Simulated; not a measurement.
# HgBr: from a guess to a relaxed structure

The task: take a trial cell of HgBr to zero force and stress.

Program: an electronic-structure code. Level of theory: DFT PBE+D3(BJ), scalar-relativistic, plane waves, PAW. These are calculated values, not measurements.

**1. The starting structure**

Symmetry: P4/nmm, No. 129, tetragonal system. The conventional cell has a = 3.830 Å, b = 3.830 Å, c = 6.243 Å, α = 90.00°, β = 90.00°, γ = 90.00°. Hg (site symmetry 4mm) has 5 Br at 2.72 to 2.79 Å as nearest neighbours. Br (site symmetry 4mm) has 5 Hg at 2.72 to 2.79 Å as nearest neighbours.

Coordinates:

```xyz
4
Lattice="3.8296 0.0000 0.0000 0.0000 3.8296 0.0000 0.0000 0.0000 6.2431" Properties=species:S:1:pos:R:3 pbc="T T T"
Hg    1.9148    0.0000    4.9946
Hg    0.0000    1.9148    1.2484
Br    0.0000    1.9148    4.6965
Br    1.9148    0.0000    1.5465
```

A structure generator made this guess: sheets of the AgBr type stacked in turn (P4/nmm, No. 129). Lengths come from tabulated atomic sizes and are only a guess.

**2. Probe: one point on a coarse mesh**

Contents of input.yaml:

```yaml
crystal:
  lattice:
    - [3.82962023, 0.0, 0.0]
    - [0.0, 3.82962023, 0.0]
    - [0.0, 0.0, 6.24308108]
  atoms:
    - { symbol: Hg, position: [0.5, 0.0, 0.80002806] }
    - { symbol: Hg, position: [0.0, 0.5, 0.19997194] }
    - { symbol: Br, position: [0.0, 0.5, 0.75227928] }
    - { symbol: Br, position: [0.5, 0.0, 0.24772072] }
basis:
  ecutwfc: 420
kpoints:
  mp_grid: { grid: [4, 4, 4] }
hamiltonian:
  xc: pbe
  dispersion: d3bj
scf:
  occupations: { method: gaussian, width: 0.1 }
  lower_state_search: "off"
output:
  forces: true
  stress: true
  eigenvalues: true
```

The run is started by

```bash
dft run input.yaml --threads 1 --pin off --max-ram 2048MiB --backend cpu --events-out ev --progress --plain --runs-dir out
```

Log, shortened:

```text
Warning: RAYON_NUM_THREADS=1 ignored (pool sized by the plan → 1); use --threads N
[...]
Pseudopotentials: kind: paw
Pseudopotential: Hg, paw, valence charge 20, recommended cutoff 420 eV (normal), Hg.paw
Pseudopotential: Br, paw, valence charge 7, recommended cutoff 420 eV (normal), Br.paw
Functional definition: PBE
[...]
Crystal: 4 atoms, lattice volume = 91.561 Å³
Basis set: ecut = 420 eV, 1789 PW (Γ), exchange–correlation on 54×54×90 points (8 copies of the dense FFT grid, shifted against one another)
Bands: 33, of which v1, the nominal top of the filled ones, is band 27 counted from 1 (26 counted from 0)
Symmetry: 16 space group operations
Space group: P4/nmm (ITA 129), of the structure as read, at distance tolerance 4.5e-5 Å
k-points: 18 of 64
[...]
SCF iter   1: F=—  HF=-33193.700613 eV  |F-HF|=—  |Δ(HF+E_count)|=         —  Δρ=3.17e-3  dr2=8.83e-3  ethr=1.77e-3  ⟨swp⟩=6.4  Hψ=2457  notcnv=0  defer=2
[...]
SCF iter   7: F=-33193.701725 eV  HF=-33193.701725 eV  |F-HF|=3.43e-8  |Δ(HF+E_count)|=   3.52e-7  Δρ=9.11e-6  dr2=9.17e-8  ethr=1.85e-10  ⟨swp⟩=8.9  Hψ=3278  notcnv=0
[...]
SCF converged after 7 iterations
Free energy (F): -33193.701725 eV
[...]
E sigma→0 (E₀):  -33193.693452 eV
Entropy (-TS):   -0.016547 eV (-4.137 meV/atom)
Fermi energy:    11.939496 eV
[...]
--- Forces (eV/Å), atoms counted from 1 ---
  atom   1  Hg     0.00000000     0.00000000    -0.91119661
  atom   2  Hg     0.00000000     0.00000000     0.91119661
  atom   3  Br     0.00000000     0.00000000    -1.10835233
  atom   4  Br     0.00000000     0.00000000     1.10835233
[...]
--- Stress (GPa, compression-positive) ---
       21.149449       0.000000       0.000000
        0.000000      21.149449       0.000000
        0.000000       0.000000       9.815214
  P = ⅓ Tr σ = 17.3714 GPa (173.714 kbar)
--- Band table (eV; the first three rows and the last of 18) ---
[...]
```

Wall time 2.8 s (1 thread of Arm Neoverse V2, shared host); peak memory 0.34 GiB.

Read-out: pressure 17.4 GPa, largest force 1.11 eV/Å, gap on this mesh none (metal). A guess like this is first relaxed loosely on the coarse mesh.

**3. A loose first relaxation**

Changes to input.yaml since step 2:

```diff
@@ -24 +24,6 @@
   eigenvalues: true
+relax:
+  adjacent_minimum: "off"
+  f_tol: 0.04
+  max_steps: 70
+  cell: { stress_tol: 0.4 }
```

The run is started by

```bash
dft run input.yaml --threads 1 --pin off --max-ram 2048MiB --backend cpu --events-out ev --progress --plain --runs-dir out
```

Log:

```text
Warning: RAYON_NUM_THREADS=1 ignored (pool sized by the plan → 1); use --threads N
Engine: dft, aarch64-unknown-linux-gnu
Pseudopotentials: kind: paw
Pseudopotential: Hg, paw, valence charge 20, recommended cutoff 420 eV (normal), Hg.paw
Pseudopotential: Br, paw, valence charge 7, recommended cutoff 420 eV (normal), Br.paw
Functional definition: PBE
  parameter kappa = 0.804
  parameter beta = 0.06672455060314922
  exchange = pbe_x(kappa = kappa, mu = beta*pi^2/3)
  correlation = pbe_c(beta = beta)
Crystal: 4 atoms, lattice volume = 91.561 Å³
Basis set: ecut = 420 eV, 1789 PW (Γ), exchange–correlation on 54×54×90 points (8 copies of the dense FFT grid, shifted against one another)
Bands: 33, of which v1, the nominal top of the filled ones, is band 27 counted from 1 (26 counted from 0)
Symmetry: 16 space group operations
Space group: P4/nmm (ITA 129), of the structure as read, at distance tolerance 4.5e-5 Å
k-points: 18 of 64
Non-local potential: Hg, projectors of the file, l = 0: 3, l = 1: 2, l = 2: 2, l = 3: 1
Non-local potential: Br, projectors of the file, l = 0: 2, l = 1: 2, l = 2: 2
PAW form: soft (Blöchl's): semilocal exchange-correlation on the pseudo side does not see the compensation charge
PAW one-centre angular grid: Hg, 590 points (default); XC on 64 Gauss nodes
PAW one-centre angular grid: Br, 110 points (default); XC on 64 Gauss nodes
Initial density: superposition of atomic densities (neutral atoms: chi_scale 0, normalization atom), corrected by the library's trained network
Initial wavefunctions: pseudopotential atomic-orbital guess
Functional: x = pbe(κ = 0.804, μ = 0.2195149727645171), c = pbe(β = 0.06672455060314922)
SCF iter   1: F=—  HF=-33193.700613 eV  |F-HF|=—  |Δ(HF+E_count)|=         —  Δρ=3.17e-3  dr2=8.83e-3  ethr=1.77e-3  ⟨swp⟩=6.4  Hψ=2457  notcnv=0  defer=2
preconditioner: auto → LDOS  [metal: Δε(μ)=0.038 eV  Ē_g=11.440 eV  σ=0.100 eV  W_gap=0.21  n_scr=20 (ndim 8)  ℏωp=23.9 eV  f_vac=0.034  D(μ)=3.30/eV (n_scr^D=28)  β→1.0]
SCF iter   2: F=—  HF=-33193.702339 eV  |F-HF|=—  |Δ(HF+E_count)|=   1.73e-3  Δρ=1.59e-3  dr2=3.52e-3  ethr=1.64e-5  ⟨swp⟩=3.2  Hψ=1312  notcnv=0  defer=8
SCF iter   3: F=—  HF=-33193.701891 eV  |F-HF|=—  |Δ(HF+E_count)|=   4.48e-4  Δρ=7.30e-4  dr2=9.05e-4  ethr=6.51e-6  ⟨swp⟩=2.1  Hψ=886  notcnv=0  defer=8
SCF iter   4: F=—  HF=-33193.701740 eV  |F-HF|=—  |Δ(HF+E_count)|=   1.51e-4  Δρ=2.85e-4  dr2=1.02e-4  ethr=1.68e-6  ⟨swp⟩=2.0  Hψ=872  notcnv=0  defer=8
SCF iter   5: F=—  HF=-33193.701718 eV  |F-HF|=—  |Δ(HF+E_count)|=   2.21e-5  Δρ=9.86e-5  dr2=1.14e-5  ethr=1.89e-7  ⟨swp⟩=2.0  Hψ=858  notcnv=0  defer=8
SCF iter   6: F=—  HF=-33193.701725 eV  |F-HF|=—  |Δ(HF+E_count)|=   7.67e-6  Δρ=2.86e-5  dr2=1.33e-6  ethr=2.12e-8  ⟨swp⟩=2.1  Hψ=869  notcnv=0  defer=8
SCF iter   7: F=-33193.701725 eV  HF=-33193.701725 eV  |F-HF|=3.44e-8  |Δ(HF+E_count)|=   3.53e-7  Δρ=9.11e-6  dr2=9.17e-8  ethr=1.85e-10  ⟨swp⟩=8.9  Hψ=3254  notcnv=0
SCF 1 converged in 7 iterations: F = -33193.701725 eV  dr2 = 9.17e-8
relax step   1: F+E_penalty+E_count = -33193.70172484 eV  Δ(F+E_penalty+E_count) = +0.000e0 eV  max|allowed force component| = 1.108e0 eV/Å  Δτ_max = 0.0000 Å  P = +17.371 GPa  Ω = 91.561 Å³  (7 SCF iters, dr2 threshold 1.00e-7 eV, accepted)
Crystal: 4 atoms, lattice volume = 102.847 Å³
Basis set: ecut = 420 eV, 2021 PW (Γ), exchange–correlation on 54×54×90 points (8 copies of the dense FFT grid, shifted against one another)
Initial density: handed on by an earlier stage of this run
Initial wavefunctions: those handed on with the density
iter 1 solved again at ethr=3.24e-5 eV; its pass at ethr=3.10e-3 eV (dr2=1.75e-2 eV) is discarded
SCF iter   1: F=—  HF=-33194.757086 eV  |F-HF|=—  |Δ(HF+E_count)|=         —  Δρ=5.56e-3  dr2=1.73e-2  ethr=3.24e-5  ⟨swp⟩=2.2  Hψ=3499  notcnv=0
preconditioner: auto → LDOS  [insulator: Δε(μ)=0.187 eV  Ē_g=10.837 eV  σ=0.100 eV  W_gap=0.81  n_scr=28 (ndim 8)  ℏωp=22.6 eV  f_vac=0.039  D(μ)=1.28/eV (n_scr^D=2)  ε∞_Penn≈5.3  β→1.0]
SCF iter   2: F=—  HF=-33194.754919 eV  |F-HF|=—  |Δ(HF+E_count)|=   2.17e-3  Δρ=1.29e-3  dr2=2.34e-3  ethr=3.20e-5  ⟨swp⟩=2.2  Hψ=915  notcnv=0
SCF iter   3: F=—  HF=-33194.754291 eV  |F-HF|=—  |Δ(HF+E_count)|=   6.29e-4  Δρ=6.10e-4  dr2=4.77e-4  ethr=4.33e-6  ⟨swp⟩=2.0  Hψ=939  notcnv=0
SCF iter   4: F=—  HF=-33194.754161 eV  |F-HF|=—  |Δ(HF+E_count)|=   1.30e-4  Δρ=2.67e-4  dr2=8.38e-5  ethr=8.84e-7  ⟨swp⟩=2.5  Hψ=836  notcnv=0
SCF iter   5: F=—  HF=-33194.754123 eV  |F-HF|=—  |Δ(HF+E_count)|=   3.80e-5  Δρ=6.57e-5  dr2=7.50e-6  ethr=1.55e-7  ⟨swp⟩=2.1  Hψ=907  notcnv=0
SCF iter   6: F=-33194.754121 eV  HF=-33194.754121 eV  |F-HF|=1.17e-7  |Δ(HF+E_count)|=   2.06e-6  Δρ=1.42e-5  dr2=2.14e-7  ethr=7.41e-10  ⟨swp⟩=4.9  Hψ=2926  notcnv=0
SCF 2 converged in 6 iterations: F = -33194.754121 eV  dr2 = 2.14e-7
relax step   2: F+E_penalty+E_count = -33194.75412060 eV  Δ(F+E_penalty+E_count) = -1.052e0 eV  max|allowed force component| = 3.390e-1 eV/Å  Δτ_max = 0.0852 Å  P = +5.796 GPa  Ω = 102.847 Å³  energy of the carried Pulay correction = -2.563e-3 eV  (6 SCF iters, dr2 threshold 4.00e-7 eV, accepted)
Crystal: 4 atoms, lattice volume = 111.494 Å³
Basis set: ecut = 420 eV, 2165 PW (Γ), exchange–correlation on 54×54×90 points (8 copies of the dense FFT grid, shifted against one another)
iter 1 solved again at ethr=8.04e-4 eV; its pass at ethr=3.10e-3 eV (dr2=4.34e-1 eV) is discarded
SCF iter   1: F=—  HF=-33195.149279 eV  |F-HF|=—  |Δ(HF+E_count)|=         —  Δρ=1.33e-2  dr2=4.34e-1  ethr=8.04e-4  ⟨swp⟩=1.4  Hψ=3280  notcnv=0
preconditioner: auto → LDOS  [insulator: Δε(μ)=0.194 eV  Ē_g=10.540 eV  σ=0.100 eV  W_gap=0.82  n_scr=28 (ndim 8)  ℏωp=21.7 eV  f_vac=0.051  D(μ)=0.85/eV (n_scr^D=2)  ε∞_Penn≈5.2  β→1.0]
SCF iter   2: F=—  HF=-33195.411507 eV  |F-HF|=—  |Δ(HF+E_count)|=   2.62e-1  Δρ=1.77e-2  dr2=1.48e0  ethr=8.04e-4  ⟨swp⟩=3.7  Hψ=1484  notcnv=0  defer=6  recentre
SCF iter   3: F=—  HF=-33195.045101 eV  |F-HF|=—  |Δ(HF+E_count)|=   3.66e-1  Δρ=2.45e-3  dr2=3.55e-3  ethr=8.04e-4  ⟨swp⟩=3.1  Hψ=1181  notcnv=0  defer=8
SCF iter   4: F=—  HF=-33195.044173 eV  |F-HF|=—  |Δ(HF+E_count)|=   9.28e-4  Δρ=2.00e-4  dr2=5.18e-5  ethr=6.58e-6  ⟨swp⟩=2.0  Hψ=950  notcnv=0  defer=8
SCF iter   5: F=—  HF=-33195.044163 eV  |F-HF|=—  |Δ(HF+E_count)|=   9.71e-6  Δρ=3.84e-5  dr2=1.78e-6  ethr=9.59e-8  ⟨swp⟩=2.5  Hψ=937  notcnv=0  defer=8
SCF iter   6: F=-33195.044163 eV  HF=-33195.044163 eV  |F-HF|=2.92e-7  |Δ(HF+E_count)|=   4.43e-7  Δρ=1.50e-5  dr2=3.34e-7  ethr=7.41e-10  ⟨swp⟩=9.2  Hψ=3066  notcnv=0
SCF 3 converged in 6 iterations: F = -33195.044163 eV  dr2 = 3.34e-7
relax step   3: F+E_penalty+E_count = -33195.04416300 eV  Δ(F+E_penalty+E_count) = -2.900e-1 eV  max|allowed force component| = 2.425e-1 eV/Å  Δτ_max = 0.1826 Å  P = +1.286 GPa  Ω = 111.494 Å³  energy of the carried Pulay correction = -4.336e-3 eV  (6 SCF iters, dr2 threshold 4.00e-7 eV, accepted)
Crystal: 4 atoms, lattice volume = 112.153 Å³
iter 1 solved again at ethr=9.09e-6 eV; its pass at ethr=3.10e-3 eV (dr2=4.91e-3 eV) is discarded
SCF iter   1: F=—  HF=-33195.090003 eV  |F-HF|=—  |Δ(HF+E_count)|=         —  Δρ=2.30e-3  dr2=3.71e-3  ethr=9.09e-6  ⟨swp⟩=3.0  Hψ=3377  notcnv=0
preconditioner: auto → LDOS  [metal: Δε(μ)=0.080 eV  Ē_g=10.509 eV  σ=0.100 eV  W_gap=0.37  n_scr=28 (ndim 8)  ℏωp=21.6 eV  f_vac=0.045  D(μ)=2.32/eV (n_scr^D=14)  β→1.0]
SCF iter   2: F=—  HF=-33195.089397 eV  |F-HF|=—  |Δ(HF+E_count)|=   6.06e-4  Δρ=7.66e-4  dr2=1.15e-3  ethr=6.87e-6  ⟨swp⟩=2.0  Hψ=939  notcnv=0
SCF iter   3: F=—  HF=-33195.089072 eV  |F-HF|=—  |Δ(HF+E_count)|=   3.26e-4  Δρ=2.01e-4  dr2=1.35e-4  ethr=2.14e-6  ⟨swp⟩=2.1  Hψ=935  notcnv=0
SCF iter   4: F=—  HF=-33195.089019 eV  |F-HF|=—  |Δ(HF+E_count)|=   5.27e-5  Δρ=6.10e-5  dr2=4.64e-6  ethr=2.49e-7  ⟨swp⟩=2.1  Hψ=898  notcnv=0
SCF iter   5: F=—  HF=-33195.089019 eV  |F-HF|=—  |Δ(HF+E_count)|=   2.71e-7  Δρ=2.22e-5  dr2=8.86e-7  ethr=8.60e-9  ⟨swp⟩=2.0  Hψ=906  notcnv=0
SCF iter   6: F=-33195.089018 eV  HF=-33195.089018 eV  |F-HF|=2.75e-8  |Δ(HF+E_count)|=   1.18e-7  Δρ=6.01e-6  dr2=4.94e-8  ethr=7.41e-10  ⟨swp⟩=6.2  Hψ=2527  notcnv=0
SCF 4 converged in 6 iterations: F = -33195.089018 eV  dr2 = 4.94e-8
relax step   4: F+E_penalty+E_count = -33195.08901836 eV  Δ(F+E_penalty+E_count) = -4.486e-2 eV  max|allowed force component| = 1.232e-1 eV/Å  Δτ_max = 0.0346 Å  P = +0.524 GPa  Ω = 112.153 Å³  energy of the carried Pulay correction = -4.465e-3 eV  (6 SCF iters, dr2 threshold 4.00e-7 eV, accepted)
Crystal: 4 atoms, lattice volume = 114.230 Å³
Basis set: ecut = 420 eV, 2213 PW (Γ), exchange–correlation on 54×54×90 points (8 copies of the dense FFT grid, shifted against one another)
iter 1 solved again at ethr=3.78e-6 eV; its pass at ethr=3.10e-3 eV (dr2=2.04e-3 eV) is discarded
SCF iter   1: F=—  HF=-33195.097615 eV  |F-HF|=—  |Δ(HF+E_count)|=         —  Δρ=1.37e-3  dr2=1.93e-3  ethr=3.78e-6  ⟨swp⟩=2.0  Hψ=3220  notcnv=0
preconditioner: auto → LDOS  [insulator: Δε(μ)=0.243 eV  Ē_g=10.466 eV  σ=0.100 eV  W_gap=0.71  n_scr=28 (ndim 8)  ℏωp=21.4 eV  f_vac=0.050  D(μ)=2.87/eV (n_scr^D=20)  ε∞_Penn≈5.2  β→1.0]
SCF iter   2: F=—  HF=-33195.097274 eV  |F-HF|=—  |Δ(HF+E_count)|=   3.41e-4  Δρ=5.40e-4  dr2=6.10e-4  ethr=3.57e-6  ⟨swp⟩=2.0  Hψ=939  notcnv=0
SCF iter   3: F=—  HF=-33195.097124 eV  |F-HF|=—  |Δ(HF+E_count)|=   1.49e-4  Δρ=1.91e-4  dr2=1.08e-4  ethr=1.13e-6  ⟨swp⟩=2.1  Hψ=921  notcnv=0
SCF iter   4: F=—  HF=-33195.097096 eV  |F-HF|=—  |Δ(HF+E_count)|=   2.79e-5  Δρ=1.02e-4  dr2=1.79e-5  ethr=1.99e-7  ⟨swp⟩=2.2  Hψ=902  notcnv=0
SCF iter   5: F=—  HF=-33195.097092 eV  |F-HF|=—  |Δ(HF+E_count)|=   4.51e-6  Δρ=3.06e-5  dr2=1.56e-6  ethr=3.32e-8  ⟨swp⟩=2.0  Hψ=885  notcnv=0
SCF iter   6: F=-33195.097092 eV  HF=-33195.097092 eV  |F-HF|=2.33e-8  |Δ(HF+E_count)|=   3.82e-7  Δρ=6.56e-6  dr2=7.02e-8  ethr=7.41e-10  ⟨swp⟩=7.1  Hψ=2677  notcnv=0
SCF 5 converged in 6 iterations: F = -33195.097092 eV  dr2 = 7.02e-8
relax step   5: F+E_penalty+E_count = -33195.09709157 eV  Δ(F+E_penalty+E_count) = -8.073e-3 eV  max|allowed force component| = 1.825e-3 eV/Å  Δτ_max = 0.0279 Å  P = -0.246 GPa  Ω = 114.230 Å³  energy of the carried Pulay correction = -4.866e-3 eV  (6 SCF iters, dr2 threshold 4.00e-7 eV, accepted)
Basis set: ecut = 420 eV, 2213 PW (Γ), exchange–correlation on 60×60×90 points (8 copies of the dense FFT grid, shifted against one another)
Initial wavefunctions: pseudopotential atomic-orbital guess (no wavefunctions were taken with the density)
iter 1 solved again at ethr=2.63e-7 eV; its pass at ethr=3.10e-3 eV (dr2=1.42e-4 eV) is discarded
SCF iter   1: F=—  HF=-33195.093131 eV  |F-HF|=—  |Δ(HF+E_count)|=         —  Δρ=9.85e-4  dr2=5.14e-5  ethr=2.63e-7  ⟨swp⟩=3.9  Hψ=4027  notcnv=0
preconditioner: auto → LDOS  [insulator: Δε(μ)=0.243 eV  Ē_g=10.471 eV  σ=0.100 eV  W_gap=0.71  n_scr=28 (ndim 8)  ℏωp=21.4 eV  f_vac=0.048  D(μ)=2.86/eV (n_scr^D=20)  ε∞_Penn≈5.2  β→1.0]
SCF iter   2: F=—  HF=-33195.108809 eV  |F-HF|=—  |Δ(HF+E_count)|=   1.57e-2  Δρ=1.73e-4  dr2=3.04e-5  ethr=9.51e-8  ⟨swp⟩=2.0  Hψ=1083  notcnv=0
SCF iter   3: F=—  HF=-33195.108760 eV  |F-HF|=—  |Δ(HF+E_count)|=   4.91e-5  Δρ=6.16e-5  dr2=1.56e-6  ethr=5.62e-8  ⟨swp⟩=2.0  Hψ=1024  notcnv=0
SCF iter   4: F=—  HF=-33195.108805 eV  |F-HF|=—  |Δ(HF+E_count)|=   4.45e-5  Δρ=8.27e-6  dr2=7.72e-8  ethr=2.88e-9  ⟨swp⟩=2.1  Hψ=1023  notcnv=0
SCF iter   5: F=—  HF=-33195.108805 eV  |F-HF|=—  |Δ(HF+E_count)|=   5.00e-7  Δρ=1.88e-6  dr2=6.72e-9  ethr=1.43e-10  ⟨swp⟩=2.0  Hψ=900  notcnv=0
SCF iter   6: F=-33195.108805 eV  HF=-33195.108805 eV  |F-HF|=1.02e-10  |Δ(HF+E_count)|=   5.91e-9  Δρ=3.34e-7  dr2=2.51e-10  ethr=4.74e-12  ⟨swp⟩=6.3  Hψ=2371  notcnv=0
SCF 6 converged in 6 iterations: F = -33195.108805 eV  dr2 = 2.51e-10
relax step   6: F+E_penalty+E_count = -33195.10880526 eV  Δ(F+E_penalty+E_count) = -1.171e-2 eV  max|allowed force component| = 1.863e-3 eV/Å  Δτ_max = 0.0000 Å  P = -0.019 GPa  Ω = 114.230 Å³  stress off target by 3.66e-1 GPa  SCF on the basis re-selected at this cell (its energy is not comparable with the rows above)  (6 SCF iters)
basis re-selected at this cell: Δ(F+E_penalty+E_count) = -1.171e-2 eV, ΔP = +0.227 GPa vs the last step (what re-selecting the basis moved, of the pressure what is left beyond the Pulay correction that the steps carried, after the strain that the cell walked since its last selection, with what the two solves' SCF thresholds leave and, on support functions, any second-order correction that the steps lacked; it is no measure of the basis error at this ecutwfc). The dense FFT grid was sized anew with the basis: this SCF ran on 30×30×45 points, the steps before it on 27×27×45, so part of this shift can come from that change (see relax.cell in the input reference). This SCF's stress stands 3.66e-1 GPa from its target on what of the cell is left free (relax.cell.stress_tol is 4.00e-1 GPa) and its largest allowed force component is 1.86e-3 eV/Å (relax.f_tol is 4.00e-2 eV/Å): within both
SCF converged after 6 iterations
Free energy (F): -33195.108805 eV
Harris-Foulkes:  -33195.108805 eV  (|F-HF|=1.02e-10)
Internal energy: -33195.094508 eV  (E = F + TS)
E sigma→0 (E₀):  -33195.101657 eV
Entropy (-TS):   -0.014297 eV (-3.574 meV/atom)
Fermi energy:    7.712643 eV
--- Per-component energies (eV) ---
  E_band       = -1007.797204
  E_kinetic    = 1473.157017
  E_local      = -6942.462541  (includes V_loc(G=0)·N_el)
  E_nonlocal   = 288.167794
  E_hartree    = 2905.910866
  E_xc         = -966.678699
  E_vxc        = -727.609770  (∫ρ·V_xc dr)
  E_paw        = -24385.024819  (= ΣΔE_a)
  E_vpaw       = -910.872860  (= ΣTr[D̂ρ^β])
  E_aug_tail   = 0.001885  (compensation charges beyond the density's cutoff)
  E_ewald      = -5566.923927
  E_disp       = -1.242085  (pairwise vdW)
  E_smearing   = -0.014297  (= −TS)
  E_closure    = 0.000000  (closes the sum)
  Σ components = -33195.108805   (vs F -33195.108805, Δ=0.00e0)
--- Forces (eV/Å), atoms counted from 1 ---
  atom   1  Hg     0.00000000     0.00000000    -0.00125185
  atom   2  Hg     0.00000000     0.00000000     0.00125185
  atom   3  Br     0.00000000     0.00000000    -0.00186280
  atom   4  Br     0.00000000     0.00000000     0.00186280
  max |Σ_I F_I| component: 2.17e-19 eV/Å
--- Stress (GPa, compression-positive) ---
        0.154837       0.000000       0.000000
        0.000000       0.154837       0.000000
        0.000000       0.000000      -0.366357
  P = ⅓ Tr σ = -0.0189 GPa (-0.189 kbar)
--- Band table (eV; the first three rows and the last of 18) ---
  k-point 0: bands = ["-106.1617", "-106.1617", "-54.6315", "-54.6315", "-54.6314", "-54.6314", "-54.6260", "-54.6257", "-7.6560", "-7.3672", "1.7024", "1.8134", "1.8201", "1.8359", "1.8473", "1.8473", "1.8989", "2.0546", "2.0546", "2.1191", "3.2927", "4.3790", "4.3790", "5.0252", "5.0252", "5.0315", "5.1307", "5.5524", "13.8715", "14.1664", "15.8625", "15.8625", "16.0082"]
  k-point 1: bands = ["-106.1617", "-106.1617", "-54.6315", "-54.6315", "-54.6314", "-54.6314", "-54.6259", "-54.6257", "-7.6063", "-7.4011", "1.6929", "1.7186", "1.7642", "1.7971", "1.8316", "1.8631", "1.8631", "1.8873", "2.0062", "2.0062", "3.4738", "4.0632", "4.5038", "4.5038", "4.9596", "4.9596", "6.2888", "6.6070", "13.3093", "13.7563", "14.0469", "15.4729", "15.4729"]
  k-point 2: bands = ["-106.1617", "-106.1617", "-54.6315", "-54.6315", "-54.6314", "-54.6314", "-54.6258", "-54.6258", "-7.4960", "-7.4956", "1.5314", "1.5318", "1.7577", "1.7578", "1.8593", "1.8594", "1.9189", "1.9189", "1.9191", "1.9191", "3.6590", "3.6591", "4.7602", "4.7602", "4.7610", "4.7610", "7.3815", "7.3827", "12.2715", "12.2753", "14.5809", "14.5825", "15.2350"]
  k-point 17: bands = ["-106.1617", "-106.1617", "-54.6316", "-54.6316", "-54.6316", "-54.6316", "-54.6258", "-54.6258", "-7.3256", "-7.3256", "1.5886", "1.5886", "1.8156", "1.8156", "1.8161", "1.8161", "2.0556", "2.0556", "2.0777", "2.0777", "3.8299", "3.8299", "3.8310", "3.8310", "3.8836", "3.8836", "7.6217", "7.6217", "12.6549", "12.6549", "13.8045", "13.8045", "13.8062"]
--- Relaxed structure (5 steps of the walk, 5 accepted, 1 SCFs on fresh bases) ---
  F+E_penalty+E_count = -33195.10880526 eV   max|allowed force component| = 1.863e-3 eV/Å   (the final SCF, on the basis selected at the relaxed cell)
  cell:  # Å, volume = 114.2297 Å³
    - [4.28657515688975, -4.254671930212833e-33, 0.0]
    - [-4.254671930212833e-33, 4.28657515688975, 0.0]
    - [0.0, 0.0, 6.2166757801383925]
  atoms:
    - { symbol: Hg, position: [0.5, -3.143147735152724e-36, 0.7500558518697725] }
    - { symbol: Hg, position: [-7.85786933788074e-37, 0.5, 0.24994414813022758] }
    - { symbol: Br, position: [3.9289346689412255e-36, 0.5, 0.750069466341734] }
    - { symbol: Br, position: [0.5, 3.1431477351529804e-36, 0.24993053365826579] }
```

Run time: 18 s. Hardware: 1 thread of Arm Neoverse V2, shared host; peak memory 0.38 GiB.

Step by step:

```csv
step,E - E(step 1) (eV/cell),largest force component (eV/Å),pressure (GPa),volume (Å³)
1,0.0000,1.1084,17.37,91.56
2,-1.0524,0.3390,5.80,102.85
3,-1.3424,0.2425,1.29,111.49
4,-1.3873,0.1232,0.52,112.15
5,-1.3954,0.0018,-0.25,114.23
6,-1.4071,0.0019,-0.02,114.23
```

Step 1 is the start. Step 6 repeats the geometry before it on a plane-wave basis chosen anew for that cell, so its energy need not be comparable with the rows above.

|  | before | after | change |
| --- | --- | --- | --- |
| a (Å) | 3.830 | 4.287 | +11.9 % |
| b (Å) | 3.830 | 4.287 | +11.9 % |
| c (Å) | 6.243 | 6.217 | -0.4 % |
| volume (Å³/atom) | 22.89 | 28.56 | +24.8 % |
| shortest distance (Å) | 2.724 | 3.031 | +11.3 % |
| space group (0.01 Å) | P4/nmm | I4/mmm | changed |

Forces and stress were held to the start's 16 operations: a distortion of lower symmetry was not tested.

(Continued in part 2 of 2.)
